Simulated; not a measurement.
**TiH5: one candidate of a structure search**

Aim: relax a trial structure of TiH5 and see where it ends.

Method: DFT PBE, scalar-relativistic, plane waves, PAW.

## Step 1: The system as given

It takes space group F-43m (No. 216, cubic). Conventional cell: a = 5.989 Å, b = 5.989 Å, c = 5.989 Å, α = 90.00°, β = 90.00°, γ = 90.00°. Ti (site symmetry -43m) has 16 H at 2.48 to 2.59 Å as nearest neighbours. H (site symmetry -43m) has 12 H at 2.48 Å and 4 Ti at 2.59 Å as nearest neighbours. H (site symmetry 3m) is surrounded by 9 H at 2.10 to 2.48 Å and 3 Ti at 2.48 Å.

Coordinates:

```cif
data_structure
_symmetry_space_group_name_H-M 'P 1'
_symmetry_Int_Tables_number 1
_cell_length_a 4.2350
_cell_length_b 4.2350
_cell_length_c 4.2350
_cell_angle_alpha 60.000
_cell_angle_beta 60.000
_cell_angle_gamma 60.000
_cell_volume 53.71
loop_
_atom_site_label
_atom_site_type_symbol
_atom_site_fract_x
_atom_site_fract_y
_atom_site_fract_z
_atom_site_occupancy
Ti1 Ti 0.00000 0.00000 0.00000 1
H1 H 0.25000 0.25000 0.25000 1
H2 H 0.62426 0.12721 0.62426 1
H3 H 0.62426 0.62426 0.12721 1
H4 H 0.62426 0.62426 0.62426 1
H5 H 0.12721 0.62426 0.62426 1
```

The cell is invented: species swapped into a database cell of Be5Pt (F-43m, No. 216), with H on the Be sites and Ti on the Pt sites. Lengths come from tabulated atomic sizes and are only a guess.

## Step 2: A first look at the guess

The input, input.yaml:

```yaml
crystal:
  lattice:
    - [0.0, 2.99456424, 2.99456424]
    - [2.99456424, 0.0, 2.99456424]
    - [2.99456424, 2.99456424, 0.0]
  atoms:
    - { symbol: Ti, position: [0.0, 0.0, 0.0] }
    - { symbol: H, position: [0.25, 0.25, 0.25] }
    - { symbol: H, position: [0.62426262, 0.12721214, 0.62426262] }
    - { symbol: H, position: [0.62426262, 0.62426262, 0.12721214] }
    - { symbol: H, position: [0.62426262, 0.62426262, 0.62426262] }
    - { symbol: H, position: [0.12721214, 0.62426262, 0.62426262] }
basis:
  ecutwfc: 420
kpoints:
  mp_grid: { grid: [6, 6, 6] }
hamiltonian:
  xc: pbe
scf:
  occupations: { method: gaussian, width: 0.1 }
  lower_state_search: "off"
output:
  forces: true
  stress: true
  eigenvalues: true
```

Run with:

```bash
$ dft run input.yaml --threads 1 --pin off --max-ram 2560MiB --backend cpu --events-out ev --progress --plain --runs-dir out
```

The program printed, shortened:

```text
[...]
SCF converged after 6 iterations
Free energy (F): -2573.563837 eV
[...]
E sigma→0 (E₀):  -2573.553453 eV
Entropy (-TS):   -0.020768 eV (-3.461 meV/atom)
Fermi energy:    3.423281 eV
[...]
--- Forces (eV/Å), atoms counted from 1 ---
  atom   1  Ti    -0.00000000     0.00000000    -0.00000000
  atom   2  H     -0.00000000     0.00000000    -0.00000000
  atom   3  H     -0.14321362     0.14321362    -0.14321362
  atom   4  H     -0.14321362    -0.14321362     0.14321362
  atom   5  H      0.14321362     0.14321362     0.14321362
  atom   6  H      0.14321362    -0.14321362    -0.14321362
[...]
--- Stress (GPa, compression-positive) ---
      -27.161354      -0.000000      -0.000000
        0.000000     -27.161354       0.000000
       -0.000000       0.000000     -27.161354
  P = ⅓ Tr σ = -27.1614 GPa (-271.614 kbar)
--- Band table (eV; the first three rows and the last of 16) ---
  k-point 0: bands = ["-54.7593", "-30.9278", "-30.9278", "-30.9278", "-4.7045", "2.6676", "2.6676", "2.6676", "3.3787", "3.7420", "3.7420", "5.5244", "5.5244", "5.5244", "11.6308"]
[...]
```

Wall time 0.92 s (1 thread of Intel Xeon Platinum 8488C (Sapphire Rapids), shared host); peak memory 0.36 GiB.

Read-out: pressure -27.2 GPa, largest force 0.25 eV/Å, gap on this mesh none (metal). A cheap, loose relaxation comes first.

[end of part 1 of 3]
